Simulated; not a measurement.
**AgO (001): surface energy and levels**

Aim: for AgO, find the bulk's equilibrium cell, then cut the (001) surface, relax it and get its surface energy and levels.

Method: DFT PBEsol, scalar-relativistic, plane waves, PAW.

### Step 1. The starting structure

The structure is monoclinic, space group P2_1/c (No. 14). The conventional cell has a = 5.852 Å, b = 3.467 Å, c = 5.484 Å, α = 90.00°, β = 107.66°, γ = 90.00°. Around Ag (site symmetry -1) lie 2 O at 2.15 Å. Around Ag (site symmetry -1) lie 4 O at 2.01 to 2.04 Å. O (site symmetry 1) is surrounded by 3 Ag at 2.01 to 2.15 Å.

Structure file:

```cif
data_structure
_symmetry_space_group_name_H-M 'P 1'
_symmetry_Int_Tables_number 1
_cell_length_a 5.8517
_cell_length_b 3.4674
_cell_length_c 5.4838
_cell_angle_alpha 90.000
_cell_angle_beta 107.663
_cell_angle_gamma 90.000
_cell_volume 106.02
loop_
_atom_site_label
_atom_site_type_symbol
_atom_site_fract_x
_atom_site_fract_y
_atom_site_fract_z
_atom_site_occupancy
Ag1 Ag 0.00000 0.00000 0.00000 1
Ag2 Ag 0.00000 0.50000 0.50000 1
Ag3 Ag 0.50000 0.00000 0.50000 1
Ag4 Ag 0.50000 0.50000 0.00000 1
O1 O 0.29490 0.34700 0.21870 1
O2 O 0.70510 0.84700 0.28130 1
O3 O 0.70510 0.65300 0.78130 1
O4 O 0.29490 0.15300 0.71870 1
```

Source of the structure: the Crystallography Open Database.

### Step 2. A first look at the start

input.yaml reads:

```yaml
crystal:
  lattice:
    - [5.8517, 0.0, 0.0]
    - [0.0, 3.4674, 0.0]
    - [-1.6638825077, 0.0, 5.2252806088]
  atoms:
    - { symbol: Ag, position: [0.0, 0.0, 0.0] }
    - { symbol: Ag, position: [0.0, 0.5, 0.5] }
    - { symbol: Ag, position: [0.5, 0.0, 0.5] }
    - { symbol: Ag, position: [0.5, 0.5, 0.0] }
    - { symbol: O, position: [0.2949, 0.347, 0.2187] }
    - { symbol: O, position: [0.7051, 0.847, 0.2813] }
    - { symbol: O, position: [0.7051, 0.653, 0.7813] }
    - { symbol: O, position: [0.2949, 0.153, 0.7187] }
basis:
  ecutwfc: 420
kpoints:
  mp_grid: { grid: [4, 6, 4] }
hamiltonian:
  xc: pbesol
scf:
  occupations: { method: gaussian, width: 0.1 }
output:
  forces: true
  stress: true
  eigenvalues: true
```

Launch:

```console
dft run input.yaml --threads 1 --pin off --max-ram 2560MiB --backend cpu --events-out ev --progress --plain --runs-dir out
```

The log of the run, shortened:

```text
[...]
SCF converged after 7 iterations
Free energy (F): -32322.876267 eV
[...]
E sigma→0 (E₀):  -32322.874952 eV
Entropy (-TS):   -0.002629 eV (-0.329 meV/atom)
Fermi energy:    12.024834 eV
[...]
--- Forces (eV/Å), atoms counted from 1 ---
  atom   1  Ag     0.00000000    -0.00000000     0.00000000
  atom   2  Ag     0.00000000     0.00000000     0.00000000
  atom   3  Ag    -0.00000000    -0.00000000     0.00000000
  atom   4  Ag    -0.00000000     0.00000000    -0.00000000
  atom   5  O     -0.30450742    -0.30689136     0.01818809
  atom   6  O      0.30450742    -0.30689136    -0.01818809
  atom   7  O      0.30450742     0.30689136    -0.01818809
  atom   8  O     -0.30450742     0.30689136     0.01818809
[...]
--- Stress (GPa, compression-positive) ---
       -0.715492      -0.000000      -2.523235
       -0.000000      -1.012208      -0.000000
       -2.523236      -0.000000      -0.940015
  P = ⅓ Tr σ = -0.8892 GPa (-8.892 kbar)
--- Band table (eV; the first three rows and the last of 40) ---
[...]
```

Run time: 12 s. Hardware: 1 thread of Arm Neoverse V1, shared host; peak memory 0.45 GiB.

The probe gives pressure -0.9 GPa, largest force 0.43 eV/Å, gap on this mesh 0.09 eV. By this gap the next run takes a mesh of 6×10×8 and a smearing of 0.01 eV.

### Step 3. Full relaxation

Edit input.yaml of step 2 so:

```diff
@@ -17,3 +17,3 @@
 kpoints:
-  mp_grid: { grid: [4, 6, 4] }
+  mp_grid: { grid: [6, 10, 8] }
 hamiltonian:
@@ -21,3 +21,3 @@
 scf:
-  occupations: { method: gaussian, width: 0.1 }
+  occupations: { method: gaussian, width: 0.01 }
 output:
@@ -26 +26,10 @@
   eigenvalues: true
+  write_density: true
+  write_potential: true
+  elf: true
+  volumetric_format: npy
+relax:
+  adjacent_minimum: "off"
+  f_tol: 0.005
+  max_steps: 80
+  cell: { stress_tol: 0.05 }
```

Launch:

```console
dft run input.yaml --threads 1 --pin off --max-ram 2560MiB --backend cpu --events-out ev --progress --plain --runs-dir out
```

The log of the run:

```text
Warning: RAYON_NUM_THREADS=1 ignored (pool sized by the plan → 1); use --threads N
Engine: dft, aarch64-unknown-linux-gnu
Pseudopotentials: kind: paw
Pseudopotential: Ag, paw, valence charge 19, recommended cutoff 420 eV (normal), Ag.paw
Pseudopotential: O, paw, valence charge 6, recommended cutoff 420 eV (normal), O.paw
Functional definition: PBEsol
  exchange = pbesol_x
  correlation = pbesol_c
Crystal: 8 atoms, lattice volume = 106.022 Å³
Basis set: ecut = 420 eV, 2065 PW (Γ), exchange–correlation on 80×48×80 points (8 copies of the dense FFT grid, shifted against one another)
Bands: 60, of which v1, the nominal top of the filled ones, is band 50 counted from 1 (49 counted from 0)
Symmetry: 4 space group operations
Space group: P21/c (ITA 14), of the structure as read, at distance tolerance 4.7e-5 Å
k-points: 156 of 480
Non-local potential: Ag, projectors of the file, l = 0: 3, l = 1: 2, l = 2: 2, l = 3: 1
Non-local potential: O, projectors of the file, l = 0: 2, l = 1: 2, l = 2: 1
PAW form: soft (Blöchl's): semilocal exchange-correlation on the pseudo side does not see the compensation charge
PAW frozen core: Ag, regenerated for the run's functional, and the local potential with it (the file was generated under x = pbe(κ = 0.804, μ = 0.2195149727645171), c = pbe(β = 0.06672455060314922))
PAW frozen core: O, regenerated for the run's functional, and the local potential with it (the file was generated under x = pbe(κ = 0.804, μ = 0.2195149727645171), c = pbe(β = 0.06672455060314922))
PAW one-centre angular grid: Ag, 590 points (default); XC on 64 Gauss nodes
PAW one-centre angular grid: O, 110 points (default); XC on 64 Gauss nodes
Initial density: superposition of atomic densities (neutral atoms: chi_scale 0, normalization atom), corrected by the library's trained network
Initial wavefunctions: pseudopotential atomic-orbital guess
Functional: x = pbesol(κ = 0.804, μ = 0.12345679012345678), c = pbesol(β = 0.046)
SCF iter   1: F=—  HF=-32322.951776 eV  |F-HF|=—  |Δ(HF+E_count)|=         —  Δρ=1.78e-2  dr2=2.88e-1  ethr=1.77e-3  ⟨swp⟩=5.9  Hψ=29775  notcnv=0  defer=11
preconditioner: auto → Resta (q_TF=auto, 2.702 Å⁻¹)  ε∞=8.4  [insulator: Δε(μ)=0.069 eV  Ē_g=10.906 eV  σ=0.010 eV  W_gap=1.00  n_scr=34 (ndim 8)  ℏωp=29.7 eV  f_vac=0.001  D(μ)=0.00/eV (n_scr^D=0)  ε∞_Penn≈8.4]
SCF iter   2: F=—  HF=-32322.887829 eV  |F-HF|=—  |Δ(HF+E_count)|=   6.39e-2  Δρ=7.14e-3  dr2=5.49e-2  ethr=2.88e-4  ⟨swp⟩=3.0  Hψ=16587  notcnv=0  defer=718
SCF iter   3: F=—  HF=-32322.873962 eV  |F-HF|=—  |Δ(HF+E_count)|=   1.39e-2  Δρ=1.41e-3  dr2=2.91e-3  ethr=5.49e-5  ⟨swp⟩=2.1  Hψ=14315  notcnv=0  defer=718
SCF iter   4: F=—  HF=-32322.873478 eV  |F-HF|=—  |Δ(HF+E_count)|=   4.84e-4  Δρ=4.16e-4  dr2=2.91e-4  ethr=2.91e-6  ⟨swp⟩=2.0  Hψ=9609  notcnv=0  defer=718
SCF iter   5: F=—  HF=-32322.873461 eV  |F-HF|=—  |Δ(HF+E_count)|=   1.63e-5  Δρ=9.51e-5  dr2=1.15e-5  ethr=2.91e-7  ⟨swp⟩=2.5  Hψ=12246  notcnv=0  defer=718
SCF iter   6: F=—  HF=-32322.873535 eV  |F-HF|=—  |Δ(HF+E_count)|=   7.39e-5  Δρ=2.21e-5  dr2=6.74e-7  ethr=1.15e-8  ⟨swp⟩=2.0  Hψ=12547  notcnv=0  defer=718
SCF iter   7: F=-32322.873535 eV  HF=-32322.873535 eV  |F-HF|=2.64e-8  |Δ(HF+E_count)|=   8.19e-8  Δρ=7.56e-6  dr2=5.54e-8  ethr=1.00e-10  ⟨swp⟩=12.4  Hψ=57337  notcnv=0
SCF 1 converged in 7 iterations: F = -32322.873535 eV  dr2 = 5.54e-8
relax step   1: F+E_penalty+E_count = -32322.87353517 eV  Δ(F+E_penalty+E_count) = +0.000e0 eV  max|allowed force component| = 3.121e-1 eV/Å  Δτ_max = 0.0000 Å  P = -0.891 GPa  Ω = 106.022 Å³  (7 SCF iters, dr2 threshold 1.00e-7 eV, accepted)
[... from here on, the SCF cycles and remarks between the steps are left out ...]
relax step   2: F+E_penalty+E_count = -32322.90923369 eV  Δ(F+E_penalty+E_count) = -3.570e-2 eV  max|allowed force component| = 1.811e-1 eV/Å  Δτ_max = 0.0212 Å  P = -0.309 GPa  Ω = 105.878 Å³  energy of the carried Pulay correction = +4.761e-4 eV  (6 SCF iters, dr2 threshold 8.00e-7 eV, accepted)
relax step   3: F+E_penalty+E_count = -32322.92137523 eV  Δ(F+E_penalty+E_count) = -1.214e-2 eV  max|allowed force component| = 4.790e-2 eV/Å  Δτ_max = 0.0414 Å  P = -0.466 GPa  Ω = 107.013 Å³  energy of the carried Pulay correction = -3.263e-3 eV  (6 SCF iters, dr2 threshold 8.00e-7 eV, accepted)
relax step   4: F+E_penalty+E_count = -32322.92515887 eV  Δ(F+E_penalty+E_count) = -3.784e-3 eV  max|allowed force component| = 8.598e-3 eV/Å  Δτ_max = 0.0055 Å  P = +0.453 GPa  Ω = 106.112 Å³  energy of the carried Pulay correction = -2.993e-4 eV  (6 SCF iters, dr2 threshold 8.00e-7 eV, accepted)
relax step   5: F+E_penalty+E_count = -32322.92445221 eV  Δ(F+E_penalty+E_count) = +7.067e-4 eV  max|allowed force component| = 4.043e-3 eV/Å  Δτ_max = 0.0091 Å  P = +0.045 GPa  Ω = 106.497 Å³  energy of the carried Pulay correction = -1.568e-3 eV  (6 SCF iters, dr2 threshold 8.00e-7 eV, accepted)
relax step   6: F+E_penalty+E_count = -32322.92443382 eV  Δ(F+E_penalty+E_count) = +1.840e-5 eV  max|allowed force component| = 3.934e-3 eV/Å  Δτ_max = 0.0038 Å  P = -0.020 GPa  Ω = 106.529 Å³  energy of the carried Pulay correction = -1.672e-3 eV  (6 SCF iters, dr2 threshold 1.98e-8 eV, accepted)
relax step   7: F+E_penalty+E_count = -32322.92447042 eV  Δ(F+E_penalty+E_count) = -3.660e-5 eV  max|allowed force component| = 6.282e-4 eV/Å  Δτ_max = 0.0006 Å  P = -0.004 GPa  Ω = 106.523 Å³  energy of the carried Pulay correction = -1.653e-3 eV  (6 SCF iters, accepted)
relax step   8: F+E_penalty+E_count = -32322.92731083 eV  Δ(F+E_penalty+E_count) = -2.840e-3 eV  max|allowed force component| = 7.599e-4 eV/Å  Δτ_max = 0.0000 Å  P = +0.036 GPa  Ω = 106.523 Å³  stress off target by 1.31e-1 GPa  SCF on the basis re-selected at this cell (its energy is not comparable with the rows above)  (9 SCF iters)
relax step   9: F+E_penalty+E_count = -32322.92715570 eV  Δ(F+E_penalty+E_count) = +1.551e-4 eV  max|allowed force component| = 1.273e-3 eV/Å  Δτ_max = 0.0034 Å  P = +0.014 GPa  Ω = 106.635 Å³  energy of the carried Pulay correction = -4.625e-4 eV  (6 SCF iters, dr2 threshold 4.30e-8 eV, accepted)
relax step  10: F+E_penalty+E_count = -32322.92768312 eV  Δ(F+E_penalty+E_count) = -5.274e-4 eV  max|allowed force component| = 1.254e-3 eV/Å  Δτ_max = 0.0000 Å  P = +0.017 GPa  Ω = 106.635 Å³  stress off target by 5.64e-2 GPa  SCF on the basis re-selected at this cell (its energy is not comparable with the rows above)  (8 SCF iters)
relax step  11: F+E_penalty+E_count = -32322.92759781 eV  Δ(F+E_penalty+E_count) = +8.531e-5 eV  max|allowed force component| = 4.832e-4 eV/Å  Δτ_max = 0.0029 Å  P = -0.001 GPa  Ω = 106.668 Å³  energy of the carried Pulay correction = -1.521e-4 eV  (6 SCF iters, dr2 threshold 7.96e-9 eV, accepted)
relax step  12: F+E_penalty+E_count = -32322.92775500 eV  Δ(F+E_penalty+E_count) = -1.572e-4 eV  max|allowed force component| = 4.819e-4 eV/Å  Δτ_max = 0.0000 Å  P = -0.000 GPa  Ω = 106.668 Å³  stress off target by 2.48e-2 GPa  SCF on the basis re-selected at this cell (its energy is not comparable with the rows above)  (8 SCF iters)
basis re-selected at this cell: Δ(F+E_penalty+E_count) = -1.572e-4 eV, ΔP = +0.001 GPa vs the last step (what re-selecting the basis moved, of the pressure what is left beyond the Pulay correction that the steps carried, after the strain that the cell walked since its last selection, with what the two solves' SCF thresholds leave and, on support functions, any second-order correction that the steps lacked; it is no measure of the basis error at this ecutwfc). This SCF's stress stands 2.48e-2 GPa from its target on what of the cell is left free (relax.cell.stress_tol is 5.00e-2 GPa) and its largest allowed force component is 4.82e-4 eV/Å (relax.f_tol is 5.00e-3 eV/Å): within both
SCF converged after 8 iterations
Free energy (F): -32322.927755 eV
Harris-Foulkes:  -32322.927755 eV  (|F-HF|=3.64e-12)
Internal energy: -32322.927755 eV  (E = F + TS)
E sigma→0 (E₀):  -32322.927755 eV
Fermi energy:    11.928567 eV
--- Per-component energies (eV) ---
  E_band       = -1222.645798
  E_kinetic    = 2791.525425
  E_local      = -11292.749360  (includes V_loc(G=0)·N_el)
  E_nonlocal   = 527.164597
  E_hartree    = 4915.925055
  E_xc         = -1019.200323
  E_vxc        = -1302.232168  (∫ρ·V_xc dr)
  E_paw        = -15941.848138  (= ΣΔE_a)
  E_vpaw       = -1778.215166  (= ΣTr[D̂ρ^β])
  E_aug_tail   = 0.010765  (compensation charges beyond the density's cutoff)
  E_ewald      = -12305.187884
  E_core_change = 1.432108  (= ΣΔE_core)
  E_smearing   = -0.000000  (= −TS)
  E_closure    = 0.000000  (closes the sum)
  Σ components = -32322.927755   (vs F -32322.927755, Δ=0.00e0)
--- Forces (eV/Å), atoms counted from 1 ---
  atom   1  Ag    -0.00000000    -0.00000000    -0.00000000
  atom   2  Ag     0.00000000     0.00000000     0.00000000
  atom   3  Ag     0.00000000    -0.00000000     0.00000000
  atom   4  Ag     0.00000000     0.00000000     0.00000000
  atom   5  O      0.00034169    -0.00015290    -0.00048194
  atom   6  O     -0.00034169    -0.00015290     0.00048194
  atom   7  O     -0.00034169     0.00015290     0.00048194
  atom   8  O      0.00034169     0.00015290    -0.00048194
  max |Σ_I F_I| component: 0.00e0 eV/Å
--- Stress (GPa, compression-positive) ---
       -0.024744       0.000000       0.001375
        0.000000       0.023956       0.000000
        0.001375       0.000000      -0.000562
  P = ⅓ Tr σ = -0.0005 GPa (-0.005 kbar)
--- Band table (eV; the first three rows and the last of 156) ---
  k-point 0: bands = ["-80.2937", "-80.2919", "-78.6538", "-78.6522", "-43.9745", "-43.9698", "-43.9595", "-43.9439", "-43.3851", "-43.3794", "-42.2787", "-42.2780", "-42.1452", "-42.1389", "-42.1106", "-42.1030", "-6.8669", "-6.1053", "-5.8640", "-5.7963", "4.5858", "4.6597", "4.8809", "5.3526", "5.5582", "6.9346", "7.1218", "7.3384", "7.4582", "7.6504", "7.8736", "8.1788", "8.2170", "8.2799", "8.3874", "8.5896", "8.7698", "8.7926", "8.9295", "9.0038", "9.2473", "9.3068", "9.3659", "9.3756", "9.6180", "9.8441", "10.2307", "10.3571", "11.2408", "11.8977", "12.8651", "13.4144", "13.5071", "16.0348", "16.4220", "18.6256", "19.7346", "19.7703", "20.4247", "23.0683"]
[... 3 lines left out ...]
--- Relaxed structure (9 steps of the walk, 9 accepted, 3 SCFs on fresh bases) ---
  F+E_penalty+E_count = -32322.92775500 eV   max|allowed force component| = 4.819e-4 eV/Å   (the final SCF, on the basis selected at the relaxed cell)
  cell:  # Å, volume = 106.6676 Å³
    - [5.752927170657159, -7.899917283865056e-18, -0.03557806453587235]
    - [-4.6810624587852574e-18, 3.5344048431913997, 3.0799903475092995e-18]
    - [-1.667566734119389, 6.887740607012586e-18, 5.256300234831167]
  atoms:
    - { symbol: Ag, position: [2.9499269573653894e-21, -2.1790199831309794e-19, 1.0374583239219513e-20] }
    - { symbol: Ag, position: [0.0, 0.5, 0.4999999999999999] }
    - { symbol: Ag, position: [0.5, -2.1790199831309813e-19, 0.49999999999999994] }
    - { symbol: Ag, position: [0.5, 0.5, -4.336808689942018e-19] }
    - { symbol: O, position: [0.29137127366989607, 0.3305877084955639, 0.2167147739875756] }
    - { symbol: O, position: [0.7086287263301039, 0.8305877084955641, 0.2832852260124244] }
    - { symbol: O, position: [0.7086287263301039, 0.6694122915044362, 0.7832852260124246] }
    - { symbol: O, position: [0.29137127366989607, 0.169412291504436, 0.7167147739875754] }
```

Run time: 11 min. Hardware: 1 thread of Arm Neoverse V1, shared host; peak memory 0.86 GiB.

Step by step:

| step | E - E(step 1) (eV/cell) | largest force component (eV/Å) | pressure (GPa) | volume (Å³) |
| --- | --- | --- | --- | --- |
| 1 | 0.0000 | 0.3121 | -0.89 | 106.02 |
| 2 | -0.0357 | 0.1811 | -0.31 | 105.88 |
| 3 | -0.0478 | 0.0479 | -0.47 | 107.01 |
| 4 | -0.0516 | 0.0086 | 0.45 | 106.11 |
| 5 | -0.0509 | 0.0040 | 0.05 | 106.50 |
| 6 | -0.0509 | 0.0039 | -0.02 | 106.53 |
| 7 | -0.0509 | 0.0006 | 0.00 | 106.52 |
| 8 | -0.0538 | 0.0008 | 0.04 | 106.52 |
| 9 | -0.0536 | 0.0013 | 0.01 | 106.64 |
| 10 | -0.0541 | 0.0013 | 0.02 | 106.64 |
| 11 | -0.0541 | 0.0005 | 0.00 | 106.67 |
| 12 | -0.0542 | 0.0005 | 0.00 | 106.67 |

Step 1 is the start. Steps 8, 10, 12 each repeat the geometry before them on a plane-wave basis chosen anew, so the energy can jump there without any move.

|  | before | after | change |
| --- | --- | --- | --- |
| a (Å) | 5.852 | 5.753 | -1.7 % |
| b (Å) | 3.467 | 3.534 | +1.9 % |
| c (Å) | 5.484 | 5.514 | +0.6 % |
| β (°) | 107.66 | 107.96 | +0.3 % |
| volume (Å³/atom) | 13.25 | 13.33 | +0.6 % |
| shortest distance (Å) | 2.008 | 2.022 | +0.7 % |
| space group (0.01 Å) | P2_1/c | P2_1/c | same |

The run keeps the 4 symmetry operations of the start, so it could not have lowered the symmetry.

Density in a lattice plane of the grid's cell (edges 5.75 and 5.51 Å, at 0.500 of the third edge), which holds Ag.

Ten even steps from ' ' (0.05 e/Å³) to '@' (21.12 e/Å³):
```
                  ..==**##++::                  
                  ..::----..                    
                      ..                        
                                                
                                                
                                                
  ..                                            
----::..                                      ::
##**==..                                    ::++
@@%%==..                                  ..==%%
##++::                                    ..==**
--::                                      ..::--
                                              ..
                                                
                                                
                                                
                          ..                    
                      ..----::..                
                    ::++##**==..                
                  ..==##@@##==..                
```
Columns run along the first of these edges and rows up along the second, over one cell in 24 and 20 even steps from the bottom left corner. Atoms in the plane (fractional): Ag at (0.00, 0.50), Ag at (0.50, 0.00).

ELF in the same plane.

Ten even steps from ' ' (0.03) to '@' (0.87):
```
              ..--++##%%%%##++--..::----::..    
              ..--==++****++::..--++****==::    
              ....::======::..==##%%%%%%**--..  
            ..........::....--##@@@@@@@@##--    
......    ..........      ::++%%@@@@@@@@++..    
::::::........::....      ::++%%@@@@%%**::  ....
======--..........        ..==**####++..  ..::--
******==::......            ..::--::..  ..::==++
%%%%##++--..                            ::==**##
@@@@##++--..                          ..--++##@@
%%##**==::                            ..--++##%%
**++==::..  ..::--::..            ......::==****
==--::..  ..++####**==..        ..........--====
::....  ::**%%@@@@%%++::      ....::........::::
..    ..++@@@@@@@@%%++::      ..........    ....
      --##@@@@@@@@##--....::..........          
    ..--**%%%%%%##==..::======::....            
      ::==****++--..::++****++==--..            
      ..::----::..--++##%%%%##++--..            
              ..::++##%%@@%%##++::..            
```
Columns run along the first of these edges and rows up along the second, over one cell in 24 and 20 even steps from the bottom left corner. Atoms in the plane (fractional): Ag at (0.00, 0.50), Ag at (0.50, 0.00).

Both are smooth fields of the valence electrons: close to the nuclei they are not physical.

The highest ELF values outside the cores: 0.88 beside O, off the lines to its neighbours, 0.6 Å from O; 0.84 in the shell around O, 0.6 Å from O.

### Step 4. The bulk's band edges

input.yaml reads:

```yaml
crystal:
  lattice:
    - [5.7529271707, 0.0, -0.0355780645]
    - [0.0, 3.5344048432, 0.0]
    - [-1.6675667341, 0.0, 5.2563002348]
  atoms:
    - { symbol: Ag, position: [0.0, 0.0, 0.0] }
    - { symbol: Ag, position: [0.0, 0.5, 0.5] }
    - { symbol: Ag, position: [0.5, 0.0, 0.5] }
    - { symbol: Ag, position: [0.5, 0.5, 0.0] }
    - { symbol: O, position: [0.2913712737, 0.3305877085, 0.216714774] }
    - { symbol: O, position: [0.7086287263, 0.8305877085, 0.283285226] }
    - { symbol: O, position: [0.7086287263, 0.6694122915, 0.783285226] }
    - { symbol: O, position: [0.2913712737, 0.1694122915, 0.716714774] }
basis:
  ecutwfc: 420
kpoints:
  mp_grid: { grid: [6, 10, 8] }
  band_path: { path: [VBM, CBM], npoints: 2 }
hamiltonian:
  xc: pbesol
scf:
  occupations: { method: gaussian, width: 0.01 }
output:
  forces: true
  stress: true
  eigenvalues: true
```

Launch:

```console
dft run input.yaml --threads 1 --pin off --max-ram 2560MiB --backend cpu --events-out ev --progress --plain --runs-dir out
```

The log of the run, shortened:

```text
Warning: RAYON_NUM_THREADS=1 ignored (pool sized by the plan → 1); use --threads N
[...]
[... 4 set-up lines as earlier in the session ...]
[...]
Crystal: 8 atoms, lattice volume = 106.668 Å³
Basis set: ecut = 420 eV, 2073 PW (Γ), exchange–correlation on 80×48×80 points (8 copies of the dense FFT grid, shifted against one another)
Bands: 60, of which v1, the nominal top of the filled ones, is band 50 counted from 1 (49 counted from 0)
[... 2 set-up lines as earlier in the session ...]
k-points: 156 of 480
[...]
SCF iter   1: F=—  HF=-32323.014806 eV  |F-HF|=—  |Δ(HF+E_count)|=         —  Δρ=1.86e-2  dr2=3.23e-1  ethr=1.77e-3  ⟨swp⟩=5.9  Hψ=29987  notcnv=0  defer=8
[...]
NSCF: frozen V_eff on 10 k-points
NSCF: frozen V_eff on 7 k-points
WARN: the band path's VBM lies 0.018 eV over its CBM: any gap on the run's own k-points comes from their sampling
NSCF: frozen V_eff on 3 k-points
SCF converged after 7 iterations
Free energy (F): -32322.927755 eV
[...]
E sigma→0 (E₀):  -32322.927755 eV
Fermi energy:    11.928536 eV
[...]
--- Forces (eV/Å), atoms counted from 1 ---
  atom   1  Ag     0.00000000     0.00000000     0.00000000
  atom   2  Ag    -0.00000000     0.00000000     0.00000000
  atom   3  Ag     0.00000000     0.00000000     0.00000000
  atom   4  Ag    -0.00000000    -0.00000000     0.00000000
  atom   5  O      0.00030033    -0.00017425    -0.00050774
  atom   6  O     -0.00030033    -0.00017425     0.00050774
  atom   7  O     -0.00030033     0.00017425     0.00050774
  atom   8  O      0.00030033     0.00017425    -0.00050774
[...]
--- Stress (GPa, compression-positive) ---
       -0.025026      -0.000000       0.001234
       -0.000000       0.023723      -0.000000
        0.001233      -0.000000      -0.000833
  P = ⅓ Tr σ = -0.0007 GPa (-0.007 kbar)
--- Band table (eV; the first three rows and the last of 156) ---
[...]
```

It took 2.1 min on 1 thread of Arm Neoverse V1, shared host; peak memory 0.8 GiB.

It gives the reference energy and the valence top over the mean potential, needed to line up the bands later. Its energy with the smearing taken to zero: -4040.3660 eV/atom.

(Continued in part 2 of 2.)
